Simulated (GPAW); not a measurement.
# BrCl (bromine chloride): HCTH407/dzp (scalar-relativistic datasets)

We compute a geometry optimisation of BrCl (bromine chloride). The job is set up through an ASE script.

Program for the calculation: GPAW 26.7.0.

4 further runs of the same task are left out: 2 that didn't finish, 2 set aside as unsound or not needed.

### Step 1. The molecule

BrCl: 2 atoms, total charge 0, spin state singlet. As SMILES, `ClBr`. Geometry: embedded from SMILES. The run starts from this shape.

Bond lengths: Cl1–Br2 2.235 Å.

### Step 2. A geometry optimisation at HCTH407/dzp (scalar-relativistic datasets)

gs_relax.py reads:

```python
from ase import Atoms
from ase.io import write
from ase.optimize import BFGSLineSearch
from gpaw import GPAW, setup_paths
from gpaw.atom.configurations import parameters
from gpaw.atom.generator import Generator
from rdkit import Chem
from rdkit.Chem import AllChem

# Structure
rd = Chem.AddHs(Chem.MolFromSmiles('ClBr'))
AllChem.EmbedMolecule(rd, randomSeed=36)
AllChem.UFFOptimizeMolecule(rd)
system = Atoms([a.GetSymbol() for a in rd.GetAtoms()], positions=rd.GetConformer().GetPositions())
write('start.xyz', system)
system.set_cell([13.0, 13.0, 13.0])
system.center()

# Generate the setups first
for symbol in ['Br', 'Cl']:
    Generator(symbol, xcname='HCTH407', scalarrel=True, nofiles=True, txt=None).run(**parameters[symbol])
setup_paths.insert(0, '.')

# DFT calculator
calculator = GPAW(mode='lcao',
                  basis='dzp',
                  h=0.18,
                  xc='HCTH407',
                  maxiter=100,
                  symmetry='off',
                  txt='gs.txt')
system.calc = calculator

opt = BFGSLineSearch(system, trajectory='gs.traj')
converged = opt.run(fmax=0.03, steps=100)
print('Converged:', converged)
print(f'Final energy = {system.get_potential_energy():.5f} eV')
write('relaxed.xyz', system)
```

On the command line:

```
$ python gs_relax.py > gs_relax.log
```

What values should one expect? Wanted: energy as printed; dipole moment; HOMO energy; LUMO energy; HOMO–LUMO gap; bond length.

Answer, from the run:

At HCTH407/dzp (scalar-relativistic datasets):

| quantity | value |
| --- | --- |
| energy as printed (from the program's reference atoms) | -2.1307 eV |
| dipole moment | 0.66 D |
| HOMO energy | -6.72 eV |
| LUMO energy | -4.21 eV |
| HOMO–LUMO gap | 2.50 eV |
| bond length | 2.162 Å |

In words: At the final geometry: Bond lengths: Cl1–Br2 2.162 Å. The optimisation took 2 steps and changed the energy by -0.037 eV. Experiment gives 0.52 D for the dipole moment (NIST CCCBDB), so the computed value is 0.14 D (26 %) too high. The measured bond length is 2.136 Å (Huber and Herzberg, Constants of Diatomic Molecules); the computed value is 0.025 Å (1.2 %) too high.

**Sources of the measured values.**

From NIST CCCBDB, for the gas: dipole moment 0.52 D.

Huber and Herzberg, Constants of Diatomic Molecules quotes, for the gas: bond length 2.13606 Å.

The GPAW run behind this (2 atoms in its input) took 31 s (wall time) on one thread of Intel Xeon 6975P-C (Granite Rapids). The host was shared with other jobs, which can slow a run.
